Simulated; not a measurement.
# Mo2N: convergence and cost, part 2 of 3

Aim, for Mo2N: relax the cell with several choices of dispersion correction.

DFT r2SCAN, scalar-relativistic, plane waves, PAW for the base; runs at other levels say so in their headings and inputs. Earlier steps stand in the parts before. Steps at another level of theory say so in their titles or inputs.

## (4) Relaxation, dispersion correction: D3(BJ)+ATM

input.yaml reads:

```yaml
crystal:
  lattice:
    - [1.4407811828, 0.8318354038, 5.0020960731]
    - [-1.4407811828, 0.8318354038, 5.0020960731]
    - [0.0, -1.6636708075, 5.0020960731]
  atoms:
    - { symbol: Mo, position: [0.24289148, 0.24289148, 0.24289148] }
    - { symbol: Mo, position: [0.75710852, 0.75710852, 0.75710852] }
    - { symbol: "N", position: [0.0, 0.0, 0.0] }
basis:
  ecutwfc: 500
kpoints:
  mp_grid: { grid: [18, 18, 18] }
hamiltonian:
  xc: r2scan
  dispersion: d3bjatm
scf:
  occupations: { method: gaussian, width: 0.1 }
output:
  forces: true
  stress: true
  eigenvalues: true
relax:
  adjacent_minimum: "off"
  f_tol: 0.01
  max_steps: 60
  cell: { stress_tol: 0.05 }
```

Run with:

```console
$ dft run input.yaml --threads 1 --pin off --max-ram 2560MiB --backend cpu --events-out ev --progress --plain --runs-dir out
```

Log:

```text
Warning: RAYON_NUM_THREADS=1 ignored (pool sized by the plan → 1); use --threads N
basis.fft_grid_basis auto: the FFT boxes are laid along the combinations [[1, 0, -1], [0, 1, -1], [0, 0, 1]] of the cell's own vectors, 2.882, 2.882 and 5.272 Å long. The dense box has 24×24×40 points. Along the cell's own vectors, as sized, it would have 40×40×40, 2.78 times as many. Of the 12 symmetry operations that the crystal satisfies within crystal.symmetry.tolerance (time reversal apart; of a slab, those that keep its plane) the dense box along the cell's own vectors carries 12, and the one as laid loses 8 of those. basis.fft_grid_basis: typed keeps the cell's own vectors: state it where this run's energies or levels are differenced outside the engine with another run's, or held beside a run that keeps those vectors.
Engine: dft, x86_64-unknown-linux-gnu
Pseudopotentials: kind: paw
Pseudopotential: Mo, paw, valence charge 14, recommended cutoff 500 eV (meta_gga), Mo.paw
Pseudopotential: N, paw, valence charge 5, recommended cutoff 500 eV (meta_gga), N.paw
Functional definition: r2SCAN
  parameter k0 = 0.174
  parameter k1 = 0.065
  parameter a1 = 4.9479
  exchange = r2scan_x(k0 = k0, k1 = k1, a1 = a1)
  correlation = r2scan_c
Crystal: 3 atoms, lattice volume = 35.970 Å³
Basis set: ecut = 500 eV, 895 PW (Γ), FFT grids on a1−a3, a2−a3, a3, exchange–correlation on 96×96×160 points (64 copies of the dense FFT grid, shifted against one another)
Bands: 21, of which v1, the nominal top of the filled ones, is band 17 counted from 1 (16 counted from 0)
Symmetry: 12 space group operations
Space group: R-3m (ITA 166), of the structure as read, at distance tolerance 3.3e-5 Å
k-points: 580 of 5832
Non-local potential: Mo, projectors of the file, l = 0: 3, l = 1: 2, l = 2: 2, l = 3: 1
Non-local potential: N, projectors of the file, l = 0: 2, l = 1: 2, l = 2: 1
PAW form: soft (Blöchl's): semilocal exchange-correlation on the pseudo side does not see the compensation charge
PAW frozen core: Mo, regenerated for the run's functional (the file was generated under x = pbe(κ = 0.804, μ = 0.2195149727645171), c = pbe(β = 0.06672455060314922))
PAW frozen core: N, regenerated for the run's functional (the file was generated under x = pbe(κ = 0.804, μ = 0.2195149727645171), c = pbe(β = 0.06672455060314922))
PAW one-centre angular grid: Mo, 590 points (default); XC on 160 Gauss nodes
PAW one-centre angular grid: N, 302 points (default); XC on 160 Gauss nodes
Initial density: superposition of atomic densities (neutral atoms: chi_scale 0, normalization atom), corrected by the library's trained network
Initial wavefunctions: pseudopotential atomic-orbital guess
Functional: x = r2scan, c = r2scan; τ floored in thin density (d = 2e-4 eV/Å³)
SCF iter   1: F=—  HF=-10321.462951 eV  |F-HF|=—  |Δ(HF+E_count)|=         —  Δρ=1.39e-2  dr2=4.74e-2  dr2_τ=1.20e-1  ethr=1.77e-3  ⟨swp⟩=5.3  Hψ=53996  notcnv=0
preconditioner: auto → Kerker (q_TF=auto, 2.689 Å⁻¹)  [metal: Δε(μ)=0.002 eV  Ē_g=7.761 eV  σ=0.100 eV  W_gap=0.01  n_scr=16 (ndim 8)  ℏωp=25.5 eV  f_vac=0.000  D(μ)=1.73/eV (n_scr^D=16)]
SCF iter   2: F=—  HF=-10321.530060 eV  |F-HF|=—  |Δ(HF+E_count)|=   6.71e-2  Δρ=8.49e-3  dr2=1.61e-2  dr2_τ=1.29e-3  ethr=1.44e-4  ⟨swp⟩=2.1  Hψ=23554  notcnv=0  defer=111
SCF iter   3: F=—  HF=-10321.534364 eV  |F-HF|=—  |Δ(HF+E_count)|=   4.30e-3  Δρ=3.30e-3  dr2=5.18e-3  dr2_τ=9.12e-4  ethr=4.87e-5  ⟨swp⟩=2.0  Hψ=17035  notcnv=0  defer=111
SCF iter   4: F=—  HF=-10321.534364 eV  |F-HF|=—  |Δ(HF+E_count)|=   3.44e-8  Δρ=8.62e-4  dr2=5.72e-4  dr2_τ=1.68e-5  ethr=1.57e-5  ⟨swp⟩=2.4  Hψ=15919  notcnv=0  defer=111
SCF iter   5: F=—  HF=-10321.534319 eV  |F-HF|=—  |Δ(HF+E_count)|=   4.48e-5  Δρ=2.77e-4  dr2=2.91e-5  dr2_τ=1.68e-6  ethr=1.73e-6  ⟨swp⟩=2.0  Hψ=16035  notcnv=0  defer=111
SCF iter   6: F=—  HF=-10321.534319 eV  |F-HF|=—  |Δ(HF+E_count)|=   2.61e-7  Δρ=5.43e-5  dr2=1.06e-6  dr2_τ=5.49e-8  ethr=8.82e-8  ⟨swp⟩=2.0  Hψ=17055  notcnv=0  defer=114
SCF iter   7: F=-10321.534319 eV  HF=-10321.534319 eV  |F-HF|=1.10e-8  |Δ(HF+E_count)|=   4.40e-7  Δρ=1.13e-5  dr2=3.84e-8  dr2_τ=1.70e-9  ethr=3.03e-10  ⟨swp⟩=4.1  Hψ=52580  notcnv=0
SCF 1 converged in 7 iterations: F = -10321.534319 eV  dr2 = 3.84e-8
relax step   1: F+E_penalty+E_count = -10321.53431928 eV  Δ(F+E_penalty+E_count) = +0.000e0 eV  max|allowed force component| = 1.736e-2 eV/Å  Δτ_max = 0.0000 Å  P = -2.960 GPa  Ω = 35.970 Å³  (7 SCF iters, dr2 threshold 1.00e-7 eV, accepted)
Crystal: 3 atoms, lattice volume = 35.140 Å³
Basis set: ecut = 500 eV, 877 PW (Γ), FFT grids on a1−a3, a2−a3, a3, exchange–correlation on 96×96×160 points (64 copies of the dense FFT grid, shifted against one another)
Initial density: handed on by an earlier stage of this run
Initial wavefunctions: those handed on with the density
iter 1 solved again at ethr=1.34e-5 eV; its pass at ethr=3.10e-3 eV (dr2=4.43e-3 eV) is discarded
SCF iter   1: F=—  HF=-10321.474652 eV  |F-HF|=—  |Δ(HF+E_count)|=         —  Δρ=3.46e-3  dr2=4.57e-3  dr2_τ=7.14e-2  ethr=1.34e-5  ⟨swp⟩=1.4  Hψ=71552  notcnv=0
preconditioner: auto → Kerker (q_TF=auto, 2.700 Å⁻¹)  [metal: Δε(μ)=0.006 eV  Ē_g=7.890 eV  σ=0.100 eV  W_gap=0.03  n_scr=16 (ndim 8)  ℏωp=25.8 eV  f_vac=0.000  D(μ)=1.62/eV (n_scr^D=16)]
SCF iter   2: F=—  HF=-10321.524788 eV  |F-HF|=—  |Δ(HF+E_count)|=   5.01e-2  Δρ=2.40e-3  dr2=2.26e-3  dr2_τ=7.44e-5  ethr=1.34e-5  ⟨swp⟩=2.0  Hψ=21875  notcnv=0
SCF iter   3: F=—  HF=-10321.524904 eV  |F-HF|=—  |Δ(HF+E_count)|=   1.16e-4  Δρ=8.66e-4  dr2=4.36e-4  dr2_τ=8.97e-5  ethr=6.86e-6  ⟨swp⟩=2.0  Hψ=17189  notcnv=0
SCF iter   4: F=—  HF=-10321.524860 eV  |F-HF|=—  |Δ(HF+E_count)|=   4.47e-5  Δρ=4.84e-4  dr2=4.81e-5  dr2_τ=8.76e-6  ethr=1.32e-6  ⟨swp⟩=2.4  Hψ=16236  notcnv=0
SCF iter   5: F=—  HF=-10321.524873 eV  |F-HF|=—  |Δ(HF+E_count)|=   1.37e-5  Δρ=2.07e-4  dr2=1.28e-5  dr2_τ=1.49e-6  ethr=1.46e-7  ⟨swp⟩=2.1  Hψ=14478  notcnv=0
SCF iter   6: F=—  HF=-10321.524876 eV  |F-HF|=—  |Δ(HF+E_count)|=   2.83e-6  Δρ=3.41e-5  dr2=3.49e-7  dr2_τ=1.98e-8  ethr=3.87e-8  ⟨swp⟩=2.0  Hψ=16867  notcnv=0
SCF iter   7: F=-10321.524876 eV  HF=-10321.524876 eV  |F-HF|=2.15e-9  |Δ(HF+E_count)|=   1.33e-7  Δρ=6.93e-6  dr2=1.29e-8  dr2_τ=2.92e-9  ethr=9.09e-10  ⟨swp⟩=5.0  Hψ=52573  notcnv=0
SCF 2 converged in 7 iterations: F = -10321.524876 eV  dr2 = 1.29e-8
relax step   2: F+E_penalty+E_count = -10321.52487613 eV  Δ(F+E_penalty+E_count) = +9.443e-3 eV  max|allowed force component| = 4.655e-1 eV/Å  Δτ_max = 0.0160 Å  P = +4.355 GPa  Ω = 35.140 Å³  energy of the carried Pulay correction = +5.028e-4 eV  (7 SCF iters, dr2 threshold 3.00e-7 eV, rejected (line search))
Crystal: 3 atoms, lattice volume = 35.662 Å³
Basis set: ecut = 500 eV, 889 PW (Γ), FFT grids on a1−a3, a2−a3, a3, exchange–correlation on 96×96×160 points (64 copies of the dense FFT grid, shifted against one another)
iter 1 solved again at ethr=1.16e-5 eV; its pass at ethr=3.10e-3 eV (dr2=3.81e-3 eV) is discarded
SCF iter   1: F=—  HF=-10321.505532 eV  |F-HF|=—  |Δ(HF+E_count)|=         —  Δρ=2.81e-3  dr2=3.85e-3  dr2_τ=4.65e-2  ethr=1.16e-5  ⟨swp⟩=1.1  Hψ=70884  notcnv=0
preconditioner: auto → Kerker (q_TF=auto, 2.693 Å⁻¹)  [metal: Δε(μ)=0.001 eV  Ē_g=7.804 eV  σ=0.100 eV  W_gap=0.01  n_scr=16 (ndim 8)  ℏωp=25.6 eV  f_vac=0.000  D(μ)=1.73/eV (n_scr^D=16)]
SCF iter   2: F=—  HF=-10321.537516 eV  |F-HF|=—  |Δ(HF+E_count)|=   3.20e-2  Δρ=1.82e-3  dr2=1.11e-3  dr2_τ=5.57e-5  ethr=1.16e-5  ⟨swp⟩=2.0  Hψ=21832  notcnv=0
SCF iter   3: F=—  HF=-10321.537692 eV  |F-HF|=—  |Δ(HF+E_count)|=   1.76e-4  Δρ=5.43e-4  dr2=2.59e-4  dr2_τ=2.16e-5  ethr=3.37e-6  ⟨swp⟩=2.9  Hψ=19979  notcnv=0
SCF iter   4: F=—  HF=-10321.537658 eV  |F-HF|=—  |Δ(HF+E_count)|=   3.32e-5  Δρ=3.13e-4  dr2=3.98e-5  dr2_τ=2.02e-6  ethr=7.86e-7  ⟨swp⟩=2.0  Hψ=15325  notcnv=0
SCF iter   5: F=—  HF=-10321.537654 eV  |F-HF|=—  |Δ(HF+E_count)|=   4.19e-6  Δρ=1.45e-4  dr2=1.15e-5  dr2_τ=1.19e-6  ethr=1.21e-7  ⟨swp⟩=2.0  Hψ=14840  notcnv=0
SCF iter   6: F=—  HF=-10321.537654 eV  |F-HF|=—  |Δ(HF+E_count)|=   5.61e-7  Δρ=4.58e-5  dr2=5.45e-7  dr2_τ=6.84e-8  ethr=3.48e-8  ⟨swp⟩=2.0  Hψ=16302  notcnv=0
SCF iter   7: F=—  HF=-10321.537654 eV  |F-HF|=—  |Δ(HF+E_count)|=   4.77e-7  Δρ=5.85e-6  dr2=1.60e-8  dr2_τ=7.55e-10  ethr=1.65e-9  ⟨swp⟩=2.3  Hψ=19025  notcnv=0
SCF iter   8: F=—  HF=-10321.537654 eV  |F-HF|=—  |Δ(HF+E_count)|=   4.94e-9  Δρ=1.14e-6  dr2=3.36e-10  dr2_τ=1.69e-11  ethr=4.85e-11  ⟨swp⟩=2.3  Hψ=20249  notcnv=0
SCF iter   9: F=-10321.537654 eV  HF=-10321.537654 eV  |F-HF|=3.64e-12  |Δ(HF+E_count)|=  1.67e-10  Δρ=2.13e-7  dr2=2.15e-11  dr2_τ=1.88e-12  ethr=1.00e-12  ⟨swp⟩=4.2  Hψ=60847  notcnv=0
SCF 3 converged in 9 iterations: F = -10321.537654 eV  dr2 = 2.15e-11
relax step   3: F+E_penalty+E_count = -10321.53765415 eV  Δ(F+E_penalty+E_count) = -3.335e-3 eV  max|allowed force component| = 1.476e-2 eV/Å  Δτ_max = 0.0022 Å  P = -0.216 GPa  Ω = 35.662 Å³  energy of the carried Pulay correction = +1.850e-4 eV  (9 SCF iters, accepted)
Crystal: 3 atoms, lattice volume = 35.641 Å³
iter 1 solved again at ethr=6.42e-9 eV; its pass at ethr=3.10e-3 eV (dr2=2.12e-6 eV) is discarded
SCF iter   1: F=—  HF=-10321.537660 eV  |F-HF|=—  |Δ(HF+E_count)|=         —  Δρ=7.33e-5  dr2=1.56e-6  dr2_τ=3.00e-5  ethr=6.42e-9  ⟨swp⟩=2.0  Hψ=70912  notcnv=0
preconditioner: auto → Kerker (q_TF=auto, 2.694 Å⁻¹)  [metal: Δε(μ)=0.002 eV  Ē_g=7.812 eV  σ=0.100 eV  W_gap=0.01  n_scr=16 (ndim 8)  ℏωp=25.6 eV  f_vac=0.000  D(μ)=1.71/eV (n_scr^D=16)]
SCF iter   2: F=—  HF=-10321.537686 eV  |F-HF|=—  |Δ(HF+E_count)|=   2.58e-5  Δρ=5.43e-5  dr2=8.36e-7  dr2_τ=3.39e-8  ethr=4.73e-9  ⟨swp⟩=2.0  Hψ=21837  notcnv=0
SCF iter   3: F=—  HF=-10321.537686 eV  |F-HF|=—  |Δ(HF+E_count)|=   1.42e-7  Δρ=4.67e-5  dr2=8.99e-7  dr2_τ=1.08e-7  ethr=2.53e-9  ⟨swp⟩=2.0  Hψ=17079  notcnv=0
SCF iter   4: F=-10321.537686 eV  HF=-10321.537686 eV  |F-HF|=8.63e-8  |Δ(HF+E_count)|=   1.54e-7  Δρ=1.40e-5  dr2=1.00e-7  dr2_τ=2.21e-9  ethr=3.74e-10  ⟨swp⟩=3.0  Hψ=41703  notcnv=0
SCF 4 converged in 4 iterations: F = -10321.537686 eV  dr2 = 1.00e-7
relax step   4: F+E_penalty+E_count = -10321.53768592 eV  Δ(F+E_penalty+E_count) = -3.177e-5 eV  max|allowed force component| = 1.841e-3 eV/Å  Δτ_max = 0.0003 Å  P = -0.004 GPa  Ω = 35.641 Å³  energy of the carried Pulay correction = +1.978e-4 eV  (4 SCF iters, dr2 threshold 1.23e-7 eV, accepted)
Initial wavefunctions: pseudopotential atomic-orbital guess (no wavefunctions were taken with the density)
iter 1 solved again at ethr=3.56e-8 eV; its pass at ethr=3.10e-3 eV (dr2=1.18e-5 eV) is discarded
SCF iter   1: F=—  HF=-10321.537491 eV  |F-HF|=—  |Δ(HF+E_count)|=         —  Δρ=3.34e-5  dr2=1.40e-7  dr2_τ=3.42e-7  ethr=3.56e-8  ⟨swp⟩=3.8  Hψ=89511  notcnv=0
preconditioner: auto → Kerker (q_TF=auto, 2.694 Å⁻¹)  [metal: Δε(μ)=0.002 eV  Ē_g=7.811 eV  σ=0.100 eV  W_gap=0.01  n_scr=16 (ndim 8)  ℏωp=25.6 eV  f_vac=0.000  D(μ)=1.71/eV (n_scr^D=16)]
SCF iter   2: F=—  HF=-10321.537491 eV  |F-HF|=—  |Δ(HF+E_count)|=   3.85e-8  Δρ=1.65e-5  dr2=2.12e-8  dr2_τ=1.27e-8  ethr=4.23e-10  ⟨swp⟩=2.1  Hψ=16012  notcnv=0
SCF iter   3: F=—  HF=-10321.537491 eV  |F-HF|=—  |Δ(HF+E_count)|=   1.25e-8  Δρ=5.10e-6  dr2=4.04e-9  dr2_τ=1.24e-9  ethr=6.44e-11  ⟨swp⟩=2.3  Hψ=17644  notcnv=0
SCF iter   4: F=—  HF=-10321.537491 eV  |F-HF|=—  |Δ(HF+E_count)|=   1.33e-9  Δρ=8.47e-7  dr2=3.23e-10  dr2_τ=1.92e-11  ethr=1.22e-11  ⟨swp⟩=2.3  Hψ=17604  notcnv=0
SCF iter   5: F=-10321.537491 eV  HF=-10321.537491 eV  |F-HF|=7.28e-12  |Δ(HF+E_count)|=  5.46e-12  Δρ=9.81e-8  dr2=5.89e-12  dr2_τ=1.59e-12  ethr=1.00e-12  ⟨swp⟩=4.0  Hψ=60363  notcnv=0
SCF 5 converged in 5 iterations: F = -10321.537491 eV  dr2 = 5.89e-12
relax step   5: F+E_penalty+E_count = -10321.53749138 eV  Δ(F+E_penalty+E_count) = +1.945e-4 eV  max|allowed force component| = 2.029e-3 eV/Å  Δτ_max = 0.0000 Å  P = -0.005 GPa  Ω = 35.641 Å³  stress off target by 1.06e-2 GPa  SCF on the basis re-selected at this cell (its energy is not comparable with the rows above)  (5 SCF iters)
basis re-selected at this cell: Δ(F+E_penalty+E_count) = +1.945e-4 eV, ΔP = -0.002 GPa vs the last step (what re-selecting the basis moved, of the pressure what is left beyond the Pulay correction that the steps carried, after the strain that the cell walked since its last selection, with what the two solves' SCF thresholds leave and, on support functions, any second-order correction that the steps lacked; it is no measure of the basis error at this ecutwfc). This SCF's stress stands 1.06e-2 GPa from its target on what of the cell is left free (relax.cell.stress_tol is 5.00e-2 GPa) and its largest allowed force component is 2.03e-3 eV/Å (relax.f_tol is 1.00e-2 eV/Å): within both
SCF converged after 5 iterations
Free energy (F): -10321.537491 eV
Harris-Foulkes:  -10321.537491 eV  (|F-HF|=7.28e-12)
Internal energy: -10321.528921 eV  (E = F + TS)
E sigma→0 (E₀):  -10321.533206 eV
Entropy (-TS):   -0.008570 eV (-2.857 meV/atom)
Fermi energy:    20.934447 eV
--- Per-component energies (eV) ---
  E_band       = -98.045816
  E_kinetic    = 1014.268870
  E_local      = -1655.047122  (includes V_loc(G=0)·N_el)
  E_nonlocal   = 329.310108
  E_hartree    = 540.429841
  E_xc         = -417.611928
  E_vxc        = -597.881299  (∫ρ·V_xc dr)
  E_paw        = -6562.953360  (= ΣΔE_a)
  E_vpaw       = -308.035654  (= ΣTr[D̂ρ^β])
  E_aug_tail   = 0.000020  (compensation charges beyond the density's cutoff)
  E_vtau       = 38.479557  (kinetic-family band-sum trace: ∫τ·v_τ [+ j·A + Jᵃ·Aᵃ] dr)
  E_ewald      = -3568.836357
  E_disp       = -0.617022  (pairwise vdW)
  E_core_change = -0.471972  (= ΣΔE_core)
  E_smearing   = -0.008570  (= −TS)
  E_closure    = 0.000000  (closes the sum)
  Σ components = -10321.537491   (vs F -10321.537491, Δ=0.00e0)
--- Forces (eV/Å), atoms counted from 1 ---
  atom   1  Mo     0.00000000     0.00000000     0.00202877
  atom   2  Mo     0.00000000    -0.00000000    -0.00202877
  atom   3  N     -0.00000000     0.00000000     0.00000000
  max |Σ_I F_I| component: 1.16e-18 eV/Å
--- Stress (GPa, compression-positive) ---
       -0.010617       0.000000       0.000000
        0.000000      -0.010617       0.000000
        0.000000       0.000000       0.005527
  P = ⅓ Tr σ = -0.0052 GPa (-0.052 kbar)
--- Band table (eV; the first three rows and the last of 580) ---
  k-point 0: bands = ["-42.5290", "-42.3661", "-16.4166", "-15.3645", "-15.3578", "-15.3578", "-15.2430", "-15.2430", "3.0866", "12.8862", "15.6076", "15.6076", "16.5996", "19.1056", "19.4269", "19.4269", "20.4178", "21.5844", "21.5844", "21.9418", "21.9418"]
  k-point 1: bands = ["-42.5237", "-42.3632", "-16.4036", "-15.4091", "-15.3646", "-15.3454", "-15.2757", "-15.2499", "3.1195", "12.9571", "15.3727", "15.6191", "16.7876", "19.1478", "19.3307", "19.4981", "20.1340", "21.5095", "21.5471", "22.0379", "22.2205"]
  k-point 2: bands = ["-42.5082", "-42.3546", "-16.3653", "-15.4991", "-15.3840", "-15.3702", "-15.3471", "-15.2698", "3.2116", "13.1524", "14.9276", "15.6452", "17.0955", "19.0179", "19.2603", "19.6177", "19.6995", "21.4485", "21.4746", "22.1754", "22.7963"]
  k-point 579: bands = ["-42.4940", "-42.4020", "-16.0620", "-15.7512", "-15.3424", "-15.3424", "-15.2589", "-15.2589", "3.2884", "12.5181", "15.8347", "15.8347", "16.5906", "18.7628", "19.4696", "19.4696", "20.5142", "20.5142", "21.2156", "22.2763", "22.2763"]
--- Relaxed structure (4 steps of the walk, 3 accepted, 1 SCFs on fresh bases) ---
  F+E_penalty+E_count = -10321.53749138 eV   max|allowed force component| = 2.029e-3 eV/Å   (the final SCF, on the basis selected at the relaxed cell)
  cell:  # Å, volume = 35.6411 Å³
    - [1.4372410598412524, 0.8297915128063256, 4.980819577026646]
    - [-1.4372410598412524, 0.8297915128063256, 4.980819577026646]
    - [6.8748825790715664e-34, -1.6595830255628636, 4.980819577034942]
  atoms:
    - { symbol: Mo, position: [0.24276539233599465, 0.24276539233599465, 0.24276539233599465] }
    - { symbol: Mo, position: [0.7572346076640053, 0.7572346076640053, 0.7572346076640054] }
    - { symbol: N, position: [-1.2041642773760233e-21, -1.2041642773760085e-21, -1.2041642770565794e-21] }
```

Wall time 9.2 min (1 thread of Intel Xeon at 2.50GHz (Skylake/Cascade Lake), shared host); peak memory 0.85 GiB.

Step by step:

| step | energy from step 1 (eV/cell) | largest force component (eV/Å) | pressure (GPa) | volume (Å³) |
| --- | --- | --- | --- | --- |
| 1 | 0.0000 | 0.0174 | -2.96 | 35.97 |
| 2 | 0.0094 | 0.4655 | 4.35 | 35.14 |
| 3 | -0.0033 | 0.0148 | -0.22 | 35.66 |
| 4 | -0.0034 | 0.0018 | 0.00 | 35.64 |
| 5 | -0.0032 | 0.0020 | -0.01 | 35.64 |

Step 1 is the start. Step 5 repeats the geometry before it on a plane-wave basis chosen anew for that cell, so its energy need not be comparable with the rows above. Step 2 was tried and not accepted.

Lengths and angles in the start's conventional setting:

|  | before | after | change |
| --- | --- | --- | --- |
| a (Å) | 2.882 | 2.874 | -0.2 % |
| b (Å) | 2.882 | 2.874 | -0.2 % |
| c (Å) | 15.006 | 14.942 | -0.4 % |
| volume (Å³/atom) | 11.99 | 11.88 | -0.9 % |
| shortest distance (Å) | 2.147 | 2.141 | -0.3 % |
| space group (0.01 Å) | R-3m | R-3m | same |

Forces and stress were held to the start's 12 operations: a distortion of lower symmetry was not tested.

This run gives -3440.5111 eV/atom at zero smearing, volume 11.88 Å³/atom and no gap on the mesh.

[end of part 2 of 3]
